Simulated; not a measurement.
**CoCl (triplet): B3LYP, wB97M-V, B2PLYP over vertical spin and charge gaps, def2-QZVPP**

How well do these functionals follow the top wave-function level for CoCl (triplet) over vertical spin and charge gaps?

Computed with an electronic-structure code, Gaussian basis. Level: def2-QZVPP, all electrons in the functionals, frozen cores in the correlation of double hybrids and RPA.

To be run: B3LYP, wB97M-V, B2PLYP, at charge 0, triplet; charge 0, singlet; charge 0, quintet; charge 1, doublet; charge 1, quartet.

2 further runs of the same task are left out: 2 set aside as unsound or not needed. Runs told in other sessions of the task aren't counted.

## 1. The system

The geometry is a PBE0/def2-TZVP stationary point (not a proven minimum).

2 atoms, charge 0, spin multiplicity 3.

Atoms are counted from 1 here; the program's logs count them from 0.

Bond lengths: Co1–Cl2 2.092 Å.

No dispersion term is added; wB97M-V holds VV10 nonlocal correlation. B3LYP takes the VWN-RPA correlation.

The geometry shown and the zero of energy belong to the point charge 0, triplet. The yardstick, UCCSD(T), and other wave-function levels (R restricted, U unrestricted, valence and pair active spaces) come from earlier runs.

## 2. B3LYP, charge 0, triplet

in.yaml

```yaml
crystal:
  periodic: [false, false, false]
  atoms:
    - {symbol: Co, position_ang: [0.000000, 0.000000, 0.000000]}
    - {symbol: Cl, position_ang: [0.000000, 0.000000, 2.092400]}
basis:
  gaussian: {orbitals: "def2-QZVPP.json"}
magnetization: {spin_polarized: true, initial_magnetization: 2}
hamiltonian: {xc: {name: B3LYP}}
```

Launch:

```
$ dft run in.yaml --threads 2 --pin off --events-out ev --progress --plain --max-ram 16896MiB --backend cuda --devices 0, --max-vram 18GiB
```

The program printed:

```text
Functional definition: B3LYP
  name "B3LYP"
  cite "Stephens, Devlin, Chabalowski & Frisch, J. Phys. Chem. 98, 11623 (1994) doi:10.1021/j100096a001"
  cite "Becke, Phys. Rev. A 38, 3098 (1988) doi:10.1103/PhysRevA.38.3098"
  cite "Lee, Yang & Parr, Phys. Rev. B 37, 785 (1988) doi:10.1103/PhysRevB.37.785"
  cite "Vosko, Wilk & Nusair, Can. J. Phys. 58, 1200 (1980) doi:10.1139/p80-159"
  parameter a0 = 0.2
  parameter ax = 0.72
  parameter ac = 0.81
  exchange = (1 - a0 - ax)*slater_x + ax*b88_x + a0*exact_x
  correlation = (1 - ac)*vwn_rpa_c + ac*lyp_c
981 factors; their error is unknown
mean field evaluation 1: about -50130.6997 eV, gradient 9.9e1 eV
mean field evaluation 2: about -49528.0261 eV, gradient 2.9e2 eV
mean field evaluation 4: about -50008.9794 eV, gradient 1.9e2 eV
mean field evaluation 8: about -50153.3393 eV, gradient 8.8e-2 eV
mean field evaluation 16: about -50153.7505 eV, gradient 4.4e-3 eV
mean field evaluation 32: about -50130.6997 eV, gradient 9.9e1 eV
mean field -50153.75050649 eV, -1843.1163356803 hartree, gradient 2.9e-6 eV, S^2 2.060950; 6 other end points of the search recorded, 0 dependent functions left out
reference -50153.75070010 eV, -1843.1163427956 hartree; 23, 21 occupied and 147, 149 virtual orbitals, 981 factors
Total energy: -50153.75070010 eV, -1843.1163427956 hartree
```

Run time: 5.5 s. Hardware: 1 × H100 (card shared with other runs) with 2 threads of AMD EPYC 7R13, shared host; peak host memory 0.86 GiB.

From the report: ⟨S²⟩ of the determinant 2.061 (pure triplet: 2.00).

## 3. B3LYP, charge 0, singlet

in.yaml, as its differences from that of step 2:

```diff
@@ -7,3 +7,3 @@
   gaussian: {orbitals: "def2-QZVPP.json"}
-magnetization: {spin_polarized: true, initial_magnetization: 2}
+magnetization: {spin_polarized: true, initial_magnetization: 0}
 hamiltonian: {xc: {name: B3LYP}}
```

The command is unchanged.

The program printed, shortened:

```text
Functional definition: B3LYP
  name "B3LYP"
  cite "Stephens, Devlin, Chabalowski & Frisch, J. Phys. Chem. 98, 11623 (1994) doi:10.1021/j100096a001"
  cite "Becke, Phys. Rev. A 38, 3098 (1988) doi:10.1103/PhysRevA.38.3098"
  cite "Lee, Yang & Parr, Phys. Rev. B 37, 785 (1988) doi:10.1103/PhysRevB.37.785"
  cite "Vosko, Wilk & Nusair, Can. J. Phys. 58, 1200 (1980) doi:10.1139/p80-159"
[...]
981 factors; their error is unknown
[...]
mean field -50153.02913225 eV, -1843.0898256661 hartree, gradient 9.4e-6 eV, S^2 1.003996; 7 other end points of the search recorded, 0 dependent functions left out
reference -50153.02932705 eV, -1843.0898328247 hartree; 22, 22 occupied and 148, 148 virtual orbitals, 981 factors
Total energy: -50153.02932705 eV, -1843.0898328247 hartree
```

Run time: 5.5 s. Hardware: 1 × H100 (card shared with other runs) with 2 threads of AMD EPYC 7R13, shared host; peak host memory 0.86 GiB.

From the report: ⟨S²⟩ of the determinant 1.004 (pure singlet: 0.00). The determinant of B3LYP (⟨S²⟩ 1.00) is far from a pure spin state, so its energy mixes those of several spin states; that is harmless only where they are near-degenerate.

From charge 0, triplet: +69.6 kJ/mol.

## 4. B3LYP, charge 0, quintet

in.yaml, as its differences from that of step 3:

```diff
@@ -7,3 +7,3 @@
   gaussian: {orbitals: "def2-QZVPP.json"}
-magnetization: {spin_polarized: true, initial_magnetization: 0}
+magnetization: {spin_polarized: true, initial_magnetization: 4}
 hamiltonian: {xc: {name: B3LYP}}
```

The command is unchanged.

The program printed, shortened:

```text
Functional definition: B3LYP
  name "B3LYP"
  cite "Stephens, Devlin, Chabalowski & Frisch, J. Phys. Chem. 98, 11623 (1994) doi:10.1021/j100096a001"
  cite "Becke, Phys. Rev. A 38, 3098 (1988) doi:10.1103/PhysRevA.38.3098"
  cite "Lee, Yang & Parr, Phys. Rev. B 37, 785 (1988) doi:10.1103/PhysRevB.37.785"
  cite "Vosko, Wilk & Nusair, Can. J. Phys. 58, 1200 (1980) doi:10.1139/p80-159"
[...]
981 factors; their error is unknown
[...]
mean field -50152.96494900 eV, -1843.0874669750 hartree, gradient 6.5e-6 eV, S^2 6.003758; 6 other end points of the search recorded, 0 dependent functions left out
reference -50152.96513617 eV, -1843.0874738535 hartree; 24, 20 occupied and 146, 150 virtual orbitals, 981 factors
Total energy: -50152.96513617 eV, -1843.0874738535 hartree
```

Run time: 7 s. Hardware: 1 × H100 (card shared with other runs) with 2 threads of AMD EPYC 7R13, shared host; peak host memory 0.87 GiB.

From the report: ⟨S²⟩ of the determinant 6.004 (pure quintet: 6.00).

From charge 0, triplet: +75.8 kJ/mol.

## 5. B3LYP, charge 1, doublet

in.yaml, as its differences from that of step 4:

```diff
@@ -7,3 +7,4 @@
   gaussian: {orbitals: "def2-QZVPP.json"}
-magnetization: {spin_polarized: true, initial_magnetization: 4}
+total_charge: 1
+magnetization: {spin_polarized: true, initial_magnetization: 1}
 hamiltonian: {xc: {name: B3LYP}}
```

Same command.

The program printed, shortened:

```text
Functional definition: B3LYP
  name "B3LYP"
  cite "Stephens, Devlin, Chabalowski & Frisch, J. Phys. Chem. 98, 11623 (1994) doi:10.1021/j100096a001"
  cite "Becke, Phys. Rev. A 38, 3098 (1988) doi:10.1103/PhysRevA.38.3098"
  cite "Lee, Yang & Parr, Phys. Rev. B 37, 785 (1988) doi:10.1103/PhysRevB.37.785"
  cite "Vosko, Wilk & Nusair, Can. J. Phys. 58, 1200 (1980) doi:10.1139/p80-159"
[...]
981 factors; their error is unknown
[...]
mean field -50144.23753758 eV, -1842.7667405210 hartree, gradient 8.8e-6 eV, S^2 1.758202; 23 other end points of the search recorded, 0 dependent functions left out
reference -50144.23773259 eV, -1842.7667476874 hartree; 22, 21 occupied and 148, 149 virtual orbitals, 981 factors
Total energy: -50144.23773259 eV, -1842.7667476874 hartree
```

It took 16 s on 1 × H100 (card shared with other runs) with 2 threads of AMD EPYC 7R13, shared host; peak host memory 0.88 GiB.

From the report: ⟨S²⟩ of the determinant 1.758 (pure doublet: 0.75). The determinant of B3LYP (⟨S²⟩ 1.76) is far from a pure spin state, so its energy mixes those of several spin states; that is harmless only where they are near-degenerate.

From charge 0, triplet: +917.9 kJ/mol.

## 6. B3LYP, charge 1, quartet

in.yaml, as its differences from that of step 5:

```diff
@@ -8,3 +8,3 @@
 total_charge: 1
-magnetization: {spin_polarized: true, initial_magnetization: 1}
+magnetization: {spin_polarized: true, initial_magnetization: 3}
 hamiltonian: {xc: {name: B3LYP}}
```

Launched as before.

The program printed, shortened:

```text
Functional definition: B3LYP
  name "B3LYP"
  cite "Stephens, Devlin, Chabalowski & Frisch, J. Phys. Chem. 98, 11623 (1994) doi:10.1021/j100096a001"
  cite "Becke, Phys. Rev. A 38, 3098 (1988) doi:10.1103/PhysRevA.38.3098"
  cite "Lee, Yang & Parr, Phys. Rev. B 37, 785 (1988) doi:10.1103/PhysRevB.37.785"
  cite "Vosko, Wilk & Nusair, Can. J. Phys. 58, 1200 (1980) doi:10.1139/p80-159"
[...]
981 factors; their error is unknown
[...]
mean field -50145.00330633 eV, -1842.7948820036 hartree, gradient 3.0e-6 eV, S^2 3.759096; 5 other end points of the search recorded, 0 dependent functions left out
reference -50145.00350017 eV, -1842.7948891270 hartree; 23, 20 occupied and 147, 150 virtual orbitals, 981 factors
Total energy: -50145.00350017 eV, -1842.7948891270 hartree
```

It took 3.9 s on 1 × H100 (card shared with other runs) with 2 threads of AMD EPYC 7R13, shared host; peak host memory 0.86 GiB.

From the report: ⟨S²⟩ of the determinant 3.759 (pure quartet: 3.75).

From charge 0, triplet: +844.0 kJ/mol.

## 7. wB97M-V, charge 0, triplet

in.yaml

```yaml
crystal:
  periodic: [false, false, false]
  atoms:
    - {symbol: Co, position_ang: [0.000000, 0.000000, 0.000000]}
    - {symbol: Cl, position_ang: [0.000000, 0.000000, 2.092400]}
basis:
  gaussian: {orbitals: "def2-QZVPP.json"}
magnetization: {spin_polarized: true, initial_magnetization: 2}
hamiltonian: {xc: {name: wB97M-V}}
output: {orbitals: {seedname: orbitals}}
```

Same command.

The program printed, shortened:

```text
Functional definition: wB97M-V
  name "wB97M-V"
  cite "Mardirossian & Head-Gordon, J. Chem. Phys. 144, 214110 (2016) doi:10.1063/1.4952647"
  cite "Becke, J. Chem. Phys. 107, 8554 (1997) doi:10.1063/1.475007"
  cite "Vydrov & Van Voorhis, J. Chem. Phys. 133, 244103 (2010) doi:10.1063/1.3521275"
  # Of w^i u^j: cxij and so on, Table III.
[...]
  gx(w, u) = 1 - cx + cx01*u + cx10*w
  gss(w, u) = css00 + css04*u^4 + css10*w + css20*w^2 + css43*w^4*u^3
  gos(w, u) = cos00 + cos10*w + (cos20 + cos21*u)*w^2 + (cos60 + cos61*u)*w^6
[...]
      + integral(e_c_pw_mod_opposite_spin*gos(b97_w_opposite, b97_u_opposite)) + vv10(b, c)
947 factors; their error is unknown
129 factors; integrals over basis functions are off by at most 1.1e-4 eV
[...]
mean field -50149.41019144 eV, -1842.9568320442 hartree, gradient 7.1e-6 eV, S^2 2.056143; 8 other end points of the search recorded, 0 dependent functions left out
reference -50149.41023779 eV, -1842.9568337476 hartree; 23, 21 occupied and 147, 149 virtual orbitals, 947 factors
Total energy: -50149.41023779 eV, -1842.9568337476 hartree
```

Wall time 8.5 s (1 × H100 (card shared with other runs) with 2 threads of AMD EPYC 7R13, shared host); peak host memory 0.95 GiB.

From the report: ⟨S²⟩ of the determinant 2.056 (pure triplet: 2.00).

## 8. wB97M-V, charge 0, singlet

in.yaml, as its differences from that of step 7:

```diff
@@ -7,3 +7,3 @@
   gaussian: {orbitals: "def2-QZVPP.json"}
-magnetization: {spin_polarized: true, initial_magnetization: 2}
+magnetization: {spin_polarized: true, initial_magnetization: 0}
 hamiltonian: {xc: {name: wB97M-V}}
```

Same command.

The program printed, shortened:

```text
Functional definition: wB97M-V
  name "wB97M-V"
  cite "Mardirossian & Head-Gordon, J. Chem. Phys. 144, 214110 (2016) doi:10.1063/1.4952647"
  cite "Becke, J. Chem. Phys. 107, 8554 (1997) doi:10.1063/1.475007"
  cite "Vydrov & Van Voorhis, J. Chem. Phys. 133, 244103 (2010) doi:10.1063/1.3521275"
  # Of w^i u^j: cxij and so on, Table III.
[...]
  gx(w, u) = 1 - cx + cx01*u + cx10*w
  gss(w, u) = css00 + css04*u^4 + css10*w + css20*w^2 + css43*w^4*u^3
  gos(w, u) = cos00 + cos10*w + (cos20 + cos21*u)*w^2 + (cos60 + cos61*u)*w^6
[...]
      + integral(e_c_pw_mod_opposite_spin*gos(b97_w_opposite, b97_u_opposite)) + vv10(b, c)
947 factors; their error is unknown
129 factors; integrals over basis functions are off by at most 1.1e-4 eV
[...]
mean field -50148.61238642 eV, -1842.9275132506 hartree, gradient 2.7e-6 eV, S^2 1.002217; 11 other end points of the search recorded, 0 dependent functions left out
reference -50148.61243402 eV, -1842.9275149999 hartree; 22, 22 occupied and 148, 148 virtual orbitals, 947 factors
Total energy: -50148.61243402 eV, -1842.9275149999 hartree
```

It took 22 s on 1 × H100 (card shared with other runs) with 2 threads of AMD EPYC 7R13, shared host; peak host memory 0.97 GiB.

From the report: ⟨S²⟩ of the determinant 1.002 (pure singlet: 0.00). The determinant of wB97M-V (⟨S²⟩ 1.00) is far from a pure spin state, so its energy mixes those of several spin states; that is harmless only where they are near-degenerate.

From charge 0, triplet: +77.0 kJ/mol.

## 9. wB97M-V, charge 0, quintet

in.yaml, as its differences from that of step 8:

```diff
@@ -7,3 +7,3 @@
   gaussian: {orbitals: "def2-QZVPP.json"}
-magnetization: {spin_polarized: true, initial_magnetization: 0}
+magnetization: {spin_polarized: true, initial_magnetization: 4}
 hamiltonian: {xc: {name: wB97M-V}}
```

Launched as before.

The program printed, shortened:

```text
Functional definition: wB97M-V
  name "wB97M-V"
  cite "Mardirossian & Head-Gordon, J. Chem. Phys. 144, 214110 (2016) doi:10.1063/1.4952647"
  cite "Becke, J. Chem. Phys. 107, 8554 (1997) doi:10.1063/1.475007"
  cite "Vydrov & Van Voorhis, J. Chem. Phys. 133, 244103 (2010) doi:10.1063/1.3521275"
  # Of w^i u^j: cxij and so on, Table III.
[...]
  gx(w, u) = 1 - cx + cx01*u + cx10*w
  gss(w, u) = css00 + css04*u^4 + css10*w + css20*w^2 + css43*w^4*u^3
  gos(w, u) = cos00 + cos10*w + (cos20 + cos21*u)*w^2 + (cos60 + cos61*u)*w^6
[...]
      + integral(e_c_pw_mod_opposite_spin*gos(b97_w_opposite, b97_u_opposite)) + vv10(b, c)
947 factors; their error is unknown
129 factors; integrals over basis functions are off by at most 1.1e-4 eV
[...]
mean field -50148.56818523 eV, -1842.9258888867 hartree, gradient 6.7e-6 eV, S^2 6.003915; 13 other end points of the search recorded, 0 dependent functions left out
reference -50148.56822547 eV, -1842.9258903655 hartree; 24, 20 occupied and 146, 150 virtual orbitals, 947 factors
Total energy: -50148.56822547 eV, -1842.9258903655 hartree
```

Wall time 16 s (1 × H100 (card shared with other runs) with 2 threads of AMD EPYC 7R13, shared host); peak host memory 0.96 GiB.

From the report: ⟨S²⟩ of the determinant 6.004 (pure quintet: 6.00).

From charge 0, triplet: +81.2 kJ/mol.

[end of part 1 of 2]
